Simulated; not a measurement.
# CH₅GeO₂ radical: one molecule under many settings

How do the results and run time of CH₅GeO₂ radical respond when the settings are drawn wide?

Method: the settings change from run to run; program: unnamed code, Gaussian basis.

### 1 The relaxed structure

The structure was relaxed beforehand with PBE0-D4 in a triple-zeta def2 set.

9 atoms, charge 0, spin multiplicity 2.

Atoms are counted from 1 here; the program's logs count them from 0.

Bond lengths: C1–Ge2 1.951 Å, C1–H5 1.092 Å, C1–H6 1.089 Å, C1–H7 1.089 Å, Ge2–O3 1.792 Å, Ge2–O4 1.793 Å, O3–H8 0.960 Å, O4–H9 0.960 Å. Angles: Ge2–C1–H5 107.2°, Ge2–C1–H6 110.1°, Ge2–C1–H7 109.9°, H5–C1–H6 109.8°, H5–C1–H7 109.8°, H6–C1–H7 110.0°, C1–Ge2–O3 104.4°, C1–Ge2–O4 104.8°, O3–Ge2–O4 110.1°, Ge2–O3–H8 114.0°, Ge2–O4–H9 114.1°.

### 2 BHLYP/aug-cc-pVTZ

Set apart from the defaults: charge +1, multiplicity 1, the search for lower states set to full.

in.yaml

```yaml
crystal:
  periodic: [false, false, false]
  atoms:
    - {symbol: C, position_ang: [-0.000273, 1.128783, -0.896064]}
    - {symbol: Ge, position_ang: [0.420920, -0.059505, 0.592991]}
    - {symbol: O, position_ang: [1.013401, -1.559164, -0.188572]}
    - {symbol: O, position_ang: [-1.153430, -0.363129, 1.394937]}
    - {symbol: H, position_ang: [-0.762353, 0.632126, -1.500255]}
    - {symbol: H, position_ang: [-0.386179, 2.075775, -0.521640]}
    - {symbol: H, position_ang: [0.891854, 1.300642, -1.496674]}
    - {symbol: H, position_ang: [1.158957, -2.286311, 0.420783]}
    - {symbol: H, position_ang: [-1.094298, -0.915515, 2.177396]}
basis:
  gaussian: {orbitals: aug-cc-pVTZ}
total_charge: 1
hamiltonian: {xc: {name: BHLYP}}
scf: {lower_state_search: full}
output: {forces: true}
```

Started as:

```console
$ dft run in.yaml --threads 4 --pin off --events-out ev --progress --plain --max-ram 10444MiB
```

Output:

```text
Functional definition: BHLYP
  name "BHLYP"
  cite "Becke, J. Chem. Phys. 98, 1372 (1993) doi:10.1063/1.464304"
  cite "Becke, Phys. Rev. A 38, 3098 (1988) doi:10.1103/PhysRevA.38.3098"
  cite "Lee, Yang & Parr, Phys. Rev. B 37, 785 (1988) doi:10.1103/PhysRevB.37.785"
  parameter a = 0.5
  exchange = (1 - a)*b88_x + a*exact_x
  correlation = lyp_c
1534 factors; their error is unknown
mean field evaluation 1: about -61702.9991 eV, gradient 1.1e2 eV
mean field evaluation 2: about -61674.1502 eV, gradient 1.6e2 eV
mean field evaluation 4: about -61722.5681 eV, gradient 8.5e0 eV
mean field evaluation 8: about -61722.7302 eV, gradient 8.4e-2 eV
mean field evaluation 16: about -61723.2137 eV, gradient 1.7e-4 eV
mean field -61723.21367746 eV, -2268.2862651498 hartree, gradient 2.3e-5 eV, S^2 0.000000; 0 other end points of the search recorded, 0 dependent functions left out
the calculation of the forces begins
reference -61723.21385631 eV, -2268.2862717222 hartree; 29, 29 occupied and 283, 283 virtual orbitals, 1534 factors
Total energy: -61723.21385631 eV, -2268.2862717222 hartree
Atom 0 at    -0.000273     1.128783    -0.896064 Å, force     0.816167     1.567814    -0.124884 eV/Å
Atom 1 at     0.420920    -0.059505     0.592991 Å, force    -3.326602    -2.501547    -2.752805 eV/Å
Atom 2 at     1.013401    -1.559164    -0.188572 Å, force     0.182023     1.716155     2.169276 eV/Å
Atom 3 at    -1.153430    -0.363129     1.394937 Å, force     2.765842     0.366395     0.375248 eV/Å
Atom 4 at    -0.762353     0.632126    -1.500255 Å, force     0.175879    -0.448076     0.596613 eV/Å
Atom 5 at    -0.386179     2.075775    -0.521640 Å, force     0.138894    -0.294154    -0.065337 eV/Å
Atom 6 at     0.891854     1.300642    -1.496674 Å, force    -0.228189    -0.071421     0.233417 eV/Å
Atom 7 at     1.158957    -2.286311     0.420783 Å, force     0.007847    -0.274570    -0.393801 eV/Å
Atom 8 at    -1.094298    -0.915515     2.177396 Å, force    -0.531861    -0.060598    -0.037727 eV/Å
Dipole moment:     0.335773     0.142910     0.395555 e Å
```

Run time: 9 s. Hardware: 4 threads of Arm Neoverse V1, shared host; peak memory 1.2 GiB.

Largest force 4.990 eV/Å.

### 3 BHLYP/cc-pVTZ-DK

Set apart from the defaults: density fitting with def2-universal-jkfit.

in.yaml, as its differences from that of step 2:

```diff
@@ -13,6 +13,5 @@
 basis:
-  gaussian: {orbitals: aug-cc-pVTZ}
-total_charge: 1
+  gaussian: {orbitals: cc-pVTZ-DK, fitting: {mean_field: def2-universal-jkfit}}
+magnetization: {spin_polarized: true, initial_magnetization: 1}
 hamiltonian: {xc: {name: BHLYP}}
-scf: {lower_state_search: full}
 output: {forces: true}
```

Launched as before.

Output:

```text
Functional definition: BHLYP
  name "BHLYP"
  cite "Becke, J. Chem. Phys. 98, 1372 (1993) doi:10.1063/1.464304"
  cite "Becke, Phys. Rev. A 38, 3098 (1988) doi:10.1103/PhysRevA.38.3098"
  cite "Lee, Yang & Parr, Phys. Rev. B 37, 785 (1988) doi:10.1103/PhysRevB.37.785"
  parameter a = 0.5
  exchange = (1 - a)*b88_x + a*exact_x
  correlation = lyp_c
585 factors; integrals over basis functions are off by at most 9.3e-1 eV
mean field evaluation 1: about -62316.5356 eV, gradient 5.3e1 eV
mean field evaluation 2: about -62311.1521 eV, gradient 6.6e1 eV
mean field evaluation 4: about -62326.5364 eV, gradient 2.3e0 eV
mean field evaluation 8: about -62326.5644 eV, gradient 5.6e-2 eV
mean field evaluation 16: about -62326.5645 eV, gradient 3.9e-5 eV
mean field -62326.56445712 eV, -2290.4589973364 hartree, gradient 1.0e-5 eV, S^2 0.755116; 0 other end points of the search recorded, 0 dependent functions left out
the calculation of the forces begins
reference -62326.56461792 eV, -2290.4590032458 hartree; 30, 29 occupied and 173, 174 virtual orbitals, 585 factors
Total energy: -62326.56461792 eV, -2290.4590032458 hartree
Relativity: scalar
Atom 0 at    -0.000273     1.128783    -0.896064 Å, force    -0.058080     0.157371    -0.200659 eV/Å
Atom 1 at     0.420920    -0.059505     0.592991 Å, force    -0.188524    -0.224093    -0.097637 eV/Å
Atom 2 at     1.013401    -1.559164    -0.188572 Å, force    -0.047937    -0.141041     0.543315 eV/Å
Atom 3 at    -1.153430    -0.363129     1.394937 Å, force     0.361834    -0.290575     0.304961 eV/Å
Atom 4 at    -0.762353     0.632126    -1.500255 Å, force     0.225076     0.145027     0.180163 eV/Å
Atom 5 at    -0.386179     2.075775    -0.521640 Å, force     0.114529    -0.274210    -0.113146 eV/Å
Atom 6 at     0.891854     1.300642    -1.496674 Å, force    -0.262977    -0.045526     0.173925 eV/Å
Atom 7 at     1.158957    -2.286311     0.420783 Å, force    -0.067905     0.370909    -0.367760 eV/Å
Atom 8 at    -1.094298    -0.915515     2.177396 Å, force    -0.076016     0.302139    -0.423162 eV/Å
Dipole moment:     0.164527    -0.024701     0.287567 e Å
```

Wall time 4 s (4 threads of Arm Neoverse V1, shared host).

Largest force 0.563 eV/Å, dipole 1.60 D, ⟨S²⟩ 0.755.

### 4 PBEsol/aug-cc-pVDZ

Set apart from the defaults: a point charge of 0.50 e beside it.

in.yaml, as its differences from that of step 3:

```diff
@@ -13,5 +13,5 @@
 basis:
-  gaussian: {orbitals: cc-pVTZ-DK, fitting: {mean_field: def2-universal-jkfit}}
+  gaussian: {orbitals: aug-cc-pVDZ, point_charges: [{charge: 0.50, position_ang: [4.743, -0.533, -0.564]}]}
 magnetization: {spin_polarized: true, initial_magnetization: 1}
-hamiltonian: {xc: {name: BHLYP}}
+hamiltonian: {xc: {name: PBEsol}}
 output: {forces: true}
```

The command is unchanged.

Output:

```text
Functional definition: PBEsol
  name "PBEsol"
  cite "Perdew et al., Phys. Rev. Lett. 100, 136406 (2008) doi:10.1103/PhysRevLett.100.136406"
  cite "Perdew, Burke & Ernzerhof, Phys. Rev. Lett. 77, 3865 (1996) doi:10.1103/PhysRevLett.77.3865"
  parent pbesol
  exchange = pbesol_x
  correlation = pbesol_c
1339 factors; their error is unknown
mean field evaluation 1: about -61637.2800 eV, gradient 7.1e1 eV
mean field evaluation 2: about -61511.9475 eV, gradient 1.6e2 eV
mean field evaluation 4: about -61656.4787 eV, gradient 1.7e1 eV
mean field evaluation 8: about -61657.8588 eV, gradient 8.5e-2 eV
mean field evaluation 16: about -61657.8195 eV, gradient 6.3e-5 eV
mean field -61657.81954930 eV, -2265.8830752656 hartree, gradient 1.4e-5 eV, S^2 0.751298; 0 other end points of the search recorded, 0 dependent functions left out
the calculation of the forces begins
reference -61657.81962550 eV, -2265.8830780661 hartree; 30, 29 occupied and 120, 121 virtual orbitals, 1339 factors
Total energy: -61657.81962550 eV, -2265.8830780661 hartree
Atom 0 at    -0.000273     1.128783    -0.896064 Å, force     0.095227    -0.270741     0.302228 eV/Å
Atom 1 at     0.420920    -0.059505     0.592991 Å, force     0.099264     0.781244     0.282983 eV/Å
Atom 2 at     1.013401    -1.559164    -0.188572 Å, force     0.417779    -0.084988    -0.963488 eV/Å
Atom 3 at    -1.153430    -0.363129     1.394937 Å, force    -0.461551     0.415667    -0.427453 eV/Å
Atom 4 at    -0.762353     0.632126    -1.500255 Å, force    -0.389315    -0.275607    -0.295224 eV/Å
Atom 5 at    -0.386179     2.075775    -0.521640 Å, force    -0.182057     0.472287     0.219973 eV/Å
Atom 6 at     0.891854     1.300642    -1.496674 Å, force     0.453308     0.101655    -0.317162 eV/Å
Atom 7 at     1.158957    -2.286311     0.420783 Å, force     0.026805    -0.640479     0.522173 eV/Å
Atom 8 at    -1.094298    -0.915515     2.177396 Å, force     0.016134    -0.475411     0.679027 eV/Å
Dipole moment:    -0.074789    -0.013993     0.247903 e Å
```

Run time: 3 s. Hardware: 4 threads of Arm Neoverse V1, shared host.

Largest force 1.054 eV/Å, dipole 1.25 D, ⟨S²⟩ 0.751.

### 5 r2SCAN50/aug-cc-pVDZ

Options: a grid of angular degree 47, high accuracy.

in.yaml, as its differences from that of step 4:

```diff
@@ -13,5 +13,6 @@
 basis:
-  gaussian: {orbitals: aug-cc-pVDZ, point_charges: [{charge: 0.50, position_ang: [4.743, -0.533, -0.564]}]}
+  gaussian: {orbitals: aug-cc-pVDZ, final_grid: {core_spheres: 20, valence_spheres: 16, degree: 47}}
 magnetization: {spin_polarized: true, initial_magnetization: 1}
-hamiltonian: {xc: {name: PBEsol}}
+hamiltonian: {xc: {name: r2SCAN50}}
+accuracy: high
 output: {forces: true}
```

Launched as before.

Output:

```text
Functional definition: r2SCAN50
  name "r2SCAN50"
  cite "Bursch, Neugebauer, Ehlert & Grimme, J. Chem. Phys. 156, 134105 (2022) doi:10.1063/5.0086040"
  cite "Furness, Kaplan, Ning, Perdew & Sun, J. Phys. Chem. Lett. 11, 8208 (2020) doi:10.1021/acs.jpclett.0c02405"
  cite "Furness, Kaplan, Ning, Perdew & Sun, J. Phys. Chem. Lett. 11, 9248 (2020) doi:10.1021/acs.jpclett.0c03077"
  parent r2scan
  parameter a = 0.5
  parameter k0 = 0.174
  parameter k1 = 0.065
  parameter a1 = 4.9479
  exchange = (1 - a)*r2scan_x(k0 = k0, k1 = k1, a1 = a1) + a*exact_x
  correlation = r2scan_c
2999 factors; integrals over basis functions are off by at most 4.4e-9 eV
mean field evaluation 1: about -61716.3586 eV, gradient 5.0e1 eV
mean field evaluation 2: about -61713.4470 eV, gradient 5.7e1 eV
mean field evaluation 4: about -61726.0667 eV, gradient 1.9e0 eV
mean field evaluation 8: about -61726.0976 eV, gradient 1.0e-1 eV
mean field evaluation 16: about -61726.0978 eV, gradient 3.1e-4 eV
mean field -61726.09779632 eV, -2268.3922545629 hartree, gradient 2.6e-8 eV, S^2 0.755460; 0 other end points of the search recorded, 0 dependent functions left out
the calculation of the forces begins
reference -61726.09780187 eV, -2268.3922547670 hartree; 30, 29 occupied and 120, 121 virtual orbitals, 2999 factors
Total energy: -61726.09780187 eV, -2268.3922547670 hartree
Atom 0 at    -0.000273     1.128783    -0.896064 Å, force     0.084970    -0.127165     0.214559 eV/Å
Atom 1 at     0.420920    -0.059505     0.592991 Å, force    -0.221130     0.050429    -0.348190 eV/Å
Atom 2 at     1.013401    -1.559164    -0.188572 Å, force    -0.001897    -0.245511     0.493937 eV/Å
Atom 3 at    -1.153430    -0.363129     1.394937 Å, force     0.261697    -0.311427     0.368117 eV/Å
Atom 4 at    -0.762353     0.632126    -1.500255 Å, force     0.057636     0.019316     0.058799 eV/Å
Atom 5 at    -0.386179     2.075775    -0.521640 Å, force     0.021236    -0.058148    -0.032545 eV/Å
Atom 6 at     0.891854     1.300642    -1.496674 Å, force    -0.062493    -0.008351     0.032230 eV/Å
Atom 7 at     1.158957    -2.286311     0.420783 Å, force    -0.061416     0.373556    -0.368267 eV/Å
Atom 8 at    -1.094298    -0.915515     2.177396 Å, force    -0.078602     0.307301    -0.418639 eV/Å
Dipole moment:     0.163976    -0.008229     0.273903 e Å
```

It took 17 s on 4 threads of Arm Neoverse V1, shared host; peak memory 0.99 GiB.

Largest force 0.552 eV/Å, dipole 1.53 D, ⟨S²⟩ 0.755.

### 6 B3LYP5/cc-pVDZ

This run has charge +1, multiplicity 1, unrestricted orbitals.

in.yaml, as its differences from that of step 5:

```diff
@@ -13,6 +13,6 @@
 basis:
-  gaussian: {orbitals: aug-cc-pVDZ, final_grid: {core_spheres: 20, valence_spheres: 16, degree: 47}}
-magnetization: {spin_polarized: true, initial_magnetization: 1}
-hamiltonian: {xc: {name: r2SCAN50}}
-accuracy: high
+  gaussian: {orbitals: cc-pVDZ}
+total_charge: 1
+magnetization: {spin_polarized: true, initial_magnetization: 0}
+hamiltonian: {xc: {name: B3LYP5}}
 output: {forces: true}
```

Launched as before.

Output:

```text
Functional definition: B3LYP5
  name "B3LYP5"
  cite "Stephens, Devlin, Chabalowski & Frisch, J. Phys. Chem. 98, 11623 (1994) doi:10.1021/j100096a001"
  cite "Becke, Phys. Rev. A 38, 3098 (1988) doi:10.1103/PhysRevA.38.3098"
  cite "Lee, Yang & Parr, Phys. Rev. B 37, 785 (1988) doi:10.1103/PhysRevB.37.785"
  cite "Vosko, Wilk & Nusair, Can. J. Phys. 58, 1200 (1980) doi:10.1139/p80-159"
  parameter a0 = 0.2
  parameter ax = 0.72
  parameter ac = 0.81
  exchange = (1 - a0 - ax)*slater_x + ax*b88_x + a0*exact_x
  correlation = (1 - ac)*vwn5_c + ac*lyp_c
931 factors; integrals over basis functions are off by at most 1.1e-3 eV
mean field evaluation 1: about -61693.0881 eV, gradient 7.9e1 eV
mean field evaluation 2: about -61606.4799 eV, gradient 1.5e2 eV
mean field evaluation 4: about -61716.1066 eV, gradient 1.8e1 eV
mean field evaluation 8: about -61717.6190 eV, gradient 5.5e-1 eV
mean field evaluation 16: about -61717.7128 eV, gradient 3.4e-4 eV
mean field -61717.71283200 eV, -2268.0841128078 hartree, gradient 5.9e-5 eV, S^2 0.000000; 0 other end points of the search recorded, 0 dependent functions left out
the calculation of the forces begins
reference -61717.71304932 eV, -2268.0841207939 hartree; 29, 29 occupied and 65, 65 virtual orbitals, 931 factors
Total energy: -61717.71304932 eV, -2268.0841207939 hartree
Atom 0 at    -0.000273     1.128783    -0.896064 Å, force     0.742173     1.202487     0.042894 eV/Å
Atom 1 at     0.420920    -0.059505     0.592991 Å, force    -2.357575    -1.433970    -2.178309 eV/Å
Atom 2 at     1.013401    -1.559164    -0.188572 Å, force     0.427194     1.456281     0.816046 eV/Å
Atom 3 at    -1.153430    -0.363129     1.394937 Å, force     1.504187     0.808737     0.011227 eV/Å
Atom 4 at    -0.762353     0.632126    -1.500255 Å, force    -0.283938    -0.690422     0.187441 eV/Å
Atom 5 at    -0.386179     2.075775    -0.521640 Å, force    -0.091946     0.289453     0.200278 eV/Å
Atom 6 at     0.891854     1.300642    -1.496674 Å, force     0.344000     0.025106    -0.123253 eV/Å
Atom 7 at     1.158957    -2.286311     0.420783 Å, force     0.130687    -1.005757     0.284341 eV/Å
Atom 8 at    -1.094298    -0.915515     2.177396 Å, force    -0.414782    -0.651916     0.759336 eV/Å
Dipole moment:     0.269055     0.043188     0.377987 e Å
```

It took 2.4 s on 4 threads of Arm Neoverse V1, shared host.

Largest force 3.516 eV/Å, ⟨S²⟩ 0.000.

[end of part 1 of 2]
